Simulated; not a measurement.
# AsH₂Se (quartet): one geometry, many settings at distance As1–Se2 = 5.024 Å

What do other methods and options give for AsH₂Se (quartet) at this geometry, and how long do they take?

Program: an electronic-structure code, Gaussian basis. Level of theory: the settings change from run to run. These are calculated values, not measurements.

30 further runs of the same task are left out: 27 that didn't finish, 3 set aside as unsound or not needed.

### 1 What is computed

The geometry derives from a PBE0/def2-TZVP stationary point (not a proven minimum). One bond is set to the value named and the two fragments are kept rigid. No spin-orbit coupling is included. The filled d shell of As, Se may be among the frozen orbitals whatever the setting's name suggests; the logs give the count.

4 atoms, charge 0, spin multiplicity 4.

Atoms are counted from 1 here; the program's logs count them from 0.

Bond lengths: As1–H3 1.517 Å, As1–H4 1.551 Å. Angles: H3–As1–H4 94.7°.

### 2 MP2 on UHF/def2-mTZVP

Input file in.yaml:

```yaml
crystal:
  periodic: [false, false, false]
  atoms:
    - {symbol: As, position_ang: [0.000124, -0.338715, 0.849572]}
    - {symbol: Se, position_ang: [0.000077, -0.279884, -4.174084]}
    - {symbol: H, position_ang: [0.000057, 1.175378, 0.939626]}
    - {symbol: H, position_ang: [-0.000257, -0.556780, 2.384886]}
basis:
  gaussian: {orbitals: def2-mTZVP}
magnetization: {spin_polarized: true, initial_magnetization: 3}
correlation: {method: mp2, electrons: outside_noble_gas}
```

Started as:

```sh
$ dft run in.yaml --threads 1 --pin off --events-out ev --progress --plain --max-ram 2393MiB
```

Log:

```text
Functional definition: HF
  name "HF"
  cite "Fock, Z. Phys. 61, 126 (1930) doi:10.1007/BF01340294"
  parent pbe
  exchange = exact_x
  correlation = 0
773 factors; integrals over basis functions are off by at most 5.5e-4 eV
mean field evaluation 1: about -126128.4137 eV, gradient 7.3e0 eV
mean field evaluation 2: about -126128.4399 eV, gradient 7.3e0 eV
mean field evaluation 4: about -126129.0469 eV, gradient 7.7e-1 eV
mean field evaluation 8: about -126129.0526 eV, gradient 6.2e-4 eV
mean field evaluation 16: about -126129.0526 eV, gradient 1.3e-3 eV
mean field evaluation 32: about -126129.0526 eV, gradient 4.5e-2 eV
mean field evaluation 64: about -126129.0568 eV, gradient 1.4e-2 eV
mean field evaluation 96: about -126129.0568 eV, gradient 2.1e-2 eV
mean field evaluation 128: about -126129.0568 eV, gradient 1.0e-2 eV
mean field -126129.05686909 eV, -4635.1573465937 hartree, gradient 1.5e-9 eV, S^2 3.769284; 9 other end points of the search recorded, 0 dependent functions left out
28 core orbitals not correlated: weight in the atoms' cores, before any rotation towards them, 1.000 or more for the frozen orbitals, at most 0.000 for the correlated occupied ones
reference -126129.05686909 eV, -4635.1573465937 hartree; 8, 5 occupied and 42, 45 virtual orbitals, 773 factors
second order -4.54778613 eV of doubles, -0.00000000 eV of singles
Total energy: -126133.60465522 eV, -4635.3244746512 hartree
```

Wall time 14 s (1 thread of Arm Neoverse V2, shared host).

From the report: ⟨S²⟩ of the determinant 3.769 (pure quartet: 3.75).

### 3 BCCD/cc-pVDZ

in.yaml: that of step 2 with these lines changed.

```diff
@@ -8,4 +8,6 @@
 basis:
-  gaussian: {orbitals: def2-mTZVP}
+  gaussian: {orbitals: cc-pVDZ}
 magnetization: {spin_polarized: true, initial_magnetization: 3}
-correlation: {method: mp2, electrons: outside_noble_gas}
+hamiltonian: {xc: {name: PBE0}}
+correlation: {method: bccd, electrons: outside_noble_gas}
+accuracy: high
```

Same command.

Log (excerpt; [...] marks lines left out):

```text
Functional definition: PBE0
  name "PBE0"
  cite "Adamo & Barone, J. Chem. Phys. 110, 6158 (1999) doi:10.1063/1.478522"
  cite "Perdew, Burke & Ernzerhof, Phys. Rev. Lett. 77, 3865 (1996) doi:10.1103/PhysRevLett.77.3865"
  parent pbe
[...]
1189 factors; integrals over basis functions are off by at most 1.8e-8 eV
[...]
mean field -126203.94194090 eV, -4637.9093222239 hartree, gradient 2.0e-8 eV, S^2 3.756349; 4 other end points of the search recorded, 0 dependent functions left out
28 core orbitals not correlated: weight in the atoms' cores, before any rotation towards them, 1.000 or more for the frozen orbitals, at most 0.000 for the correlated occupied ones
reference -126127.33189220 eV, -4635.0939548622 hartree; 8, 5 occupied and 28, 31 virtual orbitals, 1189 factors
second order -4.75272034 eV of doubles, -0.13865427 eV of singles
cycle   1  -5.62865969 eV  change   -7.4e-1 eV  update   5.8e-2
[...]
cycle  40  -5.87385195 eV  change  -5.3e-10 eV  update   1.5e-9
Total energy: -126133.20574416 eV, -4635.3098149401 hartree
```

It took 38 s on 1 thread of Arm Neoverse V2, shared host.

From the report: ⟨S²⟩ of the determinant 3.756 (pure quartet: 3.75); correlation -5.8739 eV; largest double amplitude 0.06.

### 4 MP2 on UHF/STO-3G

in.yaml: that of step 3 with these lines changed.

```diff
@@ -8,6 +8,6 @@
 basis:
-  gaussian: {orbitals: cc-pVDZ}
+  gaussian: {orbitals: STO-3G}
 magnetization: {spin_polarized: true, initial_magnetization: 3}
-hamiltonian: {xc: {name: PBE0}}
-correlation: {method: bccd, electrons: outside_noble_gas}
+correlation: {method: mp2, electrons: outside_noble_gas}
 accuracy: high
+output: {forces: true}
```

Launched as before.

Log (excerpt; [...] marks lines left out):

```text
Functional definition: HF
  name "HF"
  cite "Fock, Z. Phys. 61, 126 (1930) doi:10.1007/BF01340294"
  parent pbe
[...]
428 factors; integrals over basis functions are off by at most 1.5e-8 eV
[...]
mean field -124735.22815296 eV, -4583.9350860470 hartree, gradient 2.4e-8 eV, S^2 3.758629; 9 other end points of the search recorded, 0 dependent functions left out
28 core orbitals not correlated: weight in the atoms' cores, before any rotation towards them, 0.993 or more for the frozen orbitals, at most 0.004 for the correlated occupied ones
reference -124735.22815296 eV, -4583.9350860470 hartree; 8, 5 occupied and 2, 5 virtual orbitals, 428 factors
second order -0.72166344 eV of doubles, -0.00000000 eV of singles
[...]
Total energy: -124735.94981640 eV, -4583.9616066892 hartree
Atom 0 at     0.000124    -0.338715     0.849572 Å, force    -0.000333     0.415950     1.263190 eV/Å
Atom 1 at     0.000077    -0.279884    -4.174084 Å, force     0.000000    -0.000595     0.004422 eV/Å
Atom 2 at     0.000057     1.175378     0.939626 Å, force    -0.000030    -0.900379     0.225088 eV/Å
Atom 3 at    -0.000257    -0.556780     2.384886 Å, force     0.000363     0.485024    -1.492700 eV/Å
Dipole moment:    -0.000037     0.115092     0.136000 e Å
```

Wall time 3 s (1 thread of Arm Neoverse V2, shared host).

From the report: ⟨S²⟩ of the determinant 3.759 (pure quartet: 3.75).

### 5 CCSD on UHF/def2-SVP

in.yaml: that of step 4 with these lines changed.

```diff
@@ -8,6 +8,4 @@
 basis:
-  gaussian: {orbitals: STO-3G}
+  gaussian: {orbitals: def2-SVP}
 magnetization: {spin_polarized: true, initial_magnetization: 3}
-correlation: {method: mp2, electrons: outside_noble_gas}
-accuracy: high
-output: {forces: true}
+correlation: {method: ccsd, electrons: outside_noble_gas}
```

Same command.

Log (excerpt; [...] marks lines left out):

```text
Functional definition: HF
  name "HF"
  cite "Fock, Z. Phys. 61, 126 (1930) doi:10.1007/BF01340294"
  parent pbe
[...]
726 factors; integrals over basis functions are off by at most 1.2e-3 eV
[...]
mean field -126113.67749062 eV, -4634.5921648595 hartree, gradient 1.4e-9 eV, S^2 3.769700; 15 other end points of the search recorded, 0 dependent functions left out
determinant -126113.67749062 eV, -4634.5921648595 hartree, with singles and doubles -126119.50921940 eV, -4634.8064769393 hartree
determinant -126113.67262402 eV, -4634.5919860152 hartree, with singles and doubles -126119.50470236 eV, -4634.8063109410 hartree
determinant -126113.66499051 eV, -4634.5917054890 hartree, with singles and doubles -126119.49892725 eV, -4634.8060987098 hartree
determinant -126110.69846047 eV, -4634.4826875206 hartree, with singles and doubles -126116.59655655 eV, -4634.6994385538 hartree
[...]
determinant -126110.66949824 eV, -4634.4816231785 hartree, with singles and doubles -126116.56879518 eV, -4634.6984183423 hartree
determinant -126113.67749062 eV, -4634.5921648595 hartree, with singles and doubles -126119.50927993 eV, -4634.8064791638 hartree
determinant -126113.67262402 eV, -4634.5919860152 hartree, with singles and doubles -126119.50474923 eV, -4634.8063126636 hartree
determinant -126113.66499051 eV, -4634.5917054890 hartree, with singles and doubles -126119.49900111 eV, -4634.8061014239 hartree
28 core orbitals not correlated: weight in the atoms' cores, before any rotation towards them, 1.000 or more for the frozen orbitals, at most 0.000 for the correlated occupied ones
reference -126113.67749062 eV, -4634.5921648595 hartree; 8, 5 occupied and 38, 41 virtual orbitals, 726 factors
second order -4.73401780 eV of doubles, -0.00000000 eV of singles
cycle   1  -5.83178725 eV  change    2.1e-6 eV  update   1.8e-6
Total energy: -126119.50927787 eV, -4634.8064790881 hartree
```

Wall time 48 s (1 thread of Arm Neoverse V2, shared host).

From the report: ⟨S²⟩ of the determinant 3.770 (pure quartet: 3.75); correlation -5.8318 eV; T1 0.010; largest double amplitude 0.06.

### 6 HF/cc-pVDZ

in.yaml: that of step 5 with these lines changed.

```diff
@@ -8,4 +8,5 @@
 basis:
-  gaussian: {orbitals: def2-SVP}
+  gaussian: {orbitals: cc-pVDZ}
 magnetization: {spin_polarized: true, initial_magnetization: 3}
-correlation: {method: ccsd, electrons: outside_noble_gas}
+hamiltonian: {xc: hf}
+output: {forces: true, orbitals: {seedname: orbitals}}
```

Same command.

Log (excerpt; [...] marks lines left out):

```text
Functional definition: HF
  name "HF"
  cite "Fock, Z. Phys. 61, 126 (1930) doi:10.1007/BF01340294"
  parent pbe
[...]
743 factors; integrals over basis functions are off by at most 1.2e-3 eV
[...]
mean field -126127.70817686 eV, -4635.1077830686 hartree, gradient 2.5e-9 eV, S^2 3.768668; 4 other end points of the search recorded, 0 dependent functions left out
[...]
reference -126127.70817686 eV, -4635.1077830686 hartree; 36, 33 occupied and 28, 31 virtual orbitals, 743 factors
Total energy: -126127.70817686 eV, -4635.1077830686 hartree
Atom 0 at     0.000124    -0.338715     0.849572 Å, force    -0.000118    -0.182511     0.475318 eV/Å
Atom 1 at     0.000077    -0.279884    -4.174084 Å, force     0.000001     0.000428     0.005626 eV/Å
Atom 2 at     0.000057     1.175378     0.939626 Å, force    -0.000028    -0.014549     0.111552 eV/Å
Atom 3 at    -0.000257    -0.556780     2.384886 Å, force     0.000145     0.196632    -0.592495 eV/Å
Dipole moment:    -0.000017     0.067441     0.059669 e Å
```

It took 9.5 s on 1 thread of Arm Neoverse V2, shared host.

From the report: ⟨S²⟩ of the determinant 3.769 (pure quartet: 3.75).

### 7 CCSD/STO-3G

in.yaml: that of step 6 with these lines changed.

```diff
@@ -8,5 +8,6 @@
 basis:
-  gaussian: {orbitals: cc-pVDZ}
-magnetization: {spin_polarized: true, initial_magnetization: 3}
-hamiltonian: {xc: hf}
-output: {forces: true, orbitals: {seedname: orbitals}}
+  gaussian: {orbitals: STO-3G}
+magnetization: {spin_polarized: false, initial_magnetization: 3}
+hamiltonian: {xc: {name: PBE}}
+correlation: {method: ccsd, electrons: outside_noble_gas}
+scf: {lower_state_search: off}
```

The command is unchanged.

Log (excerpt; [...] marks lines left out):

```text
Functional definition: PBE
  name "PBE"
  cite "Perdew, Burke & Ernzerhof, Phys. Rev. Lett. 77, 3865 (1996) doi:10.1103/PhysRevLett.77.3865"
  parent pbe
[...]
370 factors; integrals over basis functions are off by at most 1.9e-5 eV
[...]
mean field -124782.74737980 eV, -4585.6813854238 hartree, gradient 3.0e-6 eV, S^2 3.750000; 0 other end points of the search recorded, 0 dependent functions left out
28 core orbitals not correlated: weight in the atoms' cores, before any rotation towards them, 0.987 or more for the frozen orbitals, at most 0.003 for the correlated occupied ones
reference -124734.76390129 eV, -4583.9180251126 hartree; 8, 5 occupied and 2, 5 virtual orbitals, 370 factors
second order -0.75611105 eV of doubles, -0.08680880 eV of singles
cycle   1  -1.10478743 eV  change   -2.6e-1 eV  update   4.6e-2
[...]
cycle   8  -1.26023433 eV  change   -6.3e-6 eV  update   1.1e-5
Total energy: -124736.02413562 eV, -4583.9643378701 hartree
Checks for a lower state left out: stability, starts, cluster_reference, orbital_swaps, neighbouring_geometries, increment
```

It took 1.1 s on 1 thread of Arm Neoverse V2, shared host.

From the report: correlation -1.2602 eV; T1 0.013; largest double amplitude 0.08. The orbitals are Kohn-Sham ones, so correlation energy and T1 don't compare with those on Hartree-Fock orbitals.

### 8 HF/STO-3G

in.yaml: that of step 7 with these lines changed.

```diff
@@ -10,4 +10,5 @@
 magnetization: {spin_polarized: false, initial_magnetization: 3}
-hamiltonian: {xc: {name: PBE}}
-correlation: {method: ccsd, electrons: outside_noble_gas}
+hamiltonian: {xc: hf}
+accuracy: high
 scf: {lower_state_search: off}
+output: {orbitals: {seedname: orbitals}}
```

Same command.

Log (excerpt; [...] marks lines left out):

```text
Functional definition: HF
  name "HF"
  cite "Fock, Z. Phys. 61, 126 (1930) doi:10.1007/BF01340294"
  parent pbe
[...]
428 factors; integrals over basis functions are off by at most 1.5e-8 eV
[...]
mean field -124735.18231841 eV, -4583.9334016583 hartree, gradient 8.6e-9 eV, S^2 3.750000; 0 other end points of the search recorded, 0 dependent functions left out
reference -124735.18231841 eV, -4583.9334016583 hartree; 36, 33 occupied and 2, 5 virtual orbitals, 428 factors
Total energy: -124735.18231841 eV, -4583.9334016583 hartree
Checks for a lower state left out: stability, starts, cluster_reference, orbital_swaps, neighbouring_geometries, increment
```

Wall time 0.6 s (1 thread of Arm Neoverse V2, shared host).

### 9 NEVPT2(3,7)/cc-pVDZ

in.yaml: that of step 8 with these lines changed.

```diff
@@ -8,7 +8,4 @@
 basis:
-  gaussian: {orbitals: STO-3G}
+  gaussian: {orbitals: cc-pVDZ}
 magnetization: {spin_polarized: false, initial_magnetization: 3}
-hamiltonian: {xc: hf}
-accuracy: high
-scf: {lower_state_search: off}
-output: {orbitals: {seedname: orbitals}}
+correlation: {method: sc_nevpt2, electrons: outside_noble_gas, active_space: {window: {electrons: 3, orbitals: 7}}}
```

Same command.

Log (excerpt; [...] marks lines left out):

```text
Functional definition: HF
  name "HF"
  cite "Fock, Z. Phys. 61, 126 (1930) doi:10.1007/BF01340294"
  parent pbe
[...]
743 factors; integrals over basis functions are off by at most 1.2e-3 eV
[...]
mean field -126127.50015745 eV, -4635.1001384960 hartree, gradient 7.4e-7 eV, S^2 3.750000; 9 other end points of the search recorded, 0 dependent functions left out
reference -126127.50015745 eV, -4635.1001384960 hartree; 36, 33 occupied and 28, 31 virtual orbitals, 743 factors
state -126127.64074945 eV, -4635.1053051567 hartree
state -126127.64074945 eV, -4635.1053051567 hartree; corrected -126132.38023514 eV, -4635.2794780434 hartree
Total energy: -126132.38023514 eV, -4635.2794780434 hartree
```

It took 48 s on 1 thread of Arm Neoverse V2, shared host.

From the report: 35 determinants; active occupations 1.00, 1.00, 1.00, 0.00, 0.00, 0.00, 0.00.

### 10 The runs in one table

Where basis and cores are those of an earlier UCCSDT(Q)/cc-pVDZ run (-126133.5365 eV), and the state is the same kind, the miss against it is given.

| level | correlated | functions | energy (eV) | from UCCSDT(Q) (meV) | time |
| --- | --- | --- | --- | --- | --- |
| MP2 on UHF/def2-mTZVP | outside noble gas | 78 | -126133.6047 |  | 14 s |
| BCCD/cc-pVDZ (on PBE0 orbitals) | outside noble gas | 64 | -126133.2057 | 330.7 | 38 s |
| MP2 on UHF/STO-3G | outside noble gas | 38 | -124735.9498 |  | 3 s |
| CCSD on UHF/def2-SVP | outside noble gas | 74 | -126119.5093 |  | 48 s |
| HF/cc-pVDZ |  | 64 | -126127.7082 | 5828.3 | 9.5 s |
| CCSD/STO-3G (on PBE orbitals) | outside noble gas | 38 | -124736.0241 |  | 1.1 s |
| HF/STO-3G |  | 38 | -124735.1823 |  | 0.6 s |
| NEVPT2(3,7)/cc-pVDZ | outside noble gas | 64 | -126132.3802 | 1156.2 | 48 s |

### 11 What came out

| quantity | value |
| --- | --- |
| runs | 8 |
| quickest | HF/STO-3G, 0.6 s |
| slowest | NEVPT2(3,7)/cc-pVDZ, 48 s |

What this shows: Total energies in different bases, with other cores or another treatment of relativity can't be set against each other. NEVPT2(3,7)/cc-pVDZ took 80 times as long as HF/STO-3G; the jobs differ in more than the method. Among the correlated runs with a miss given, it spans +331 to +1156 meV. Hartree-Fock, CASSCF and CASCI lack dynamic correlation by design. Cores frozen from Kohn-Sham orbitals shift the total energy.
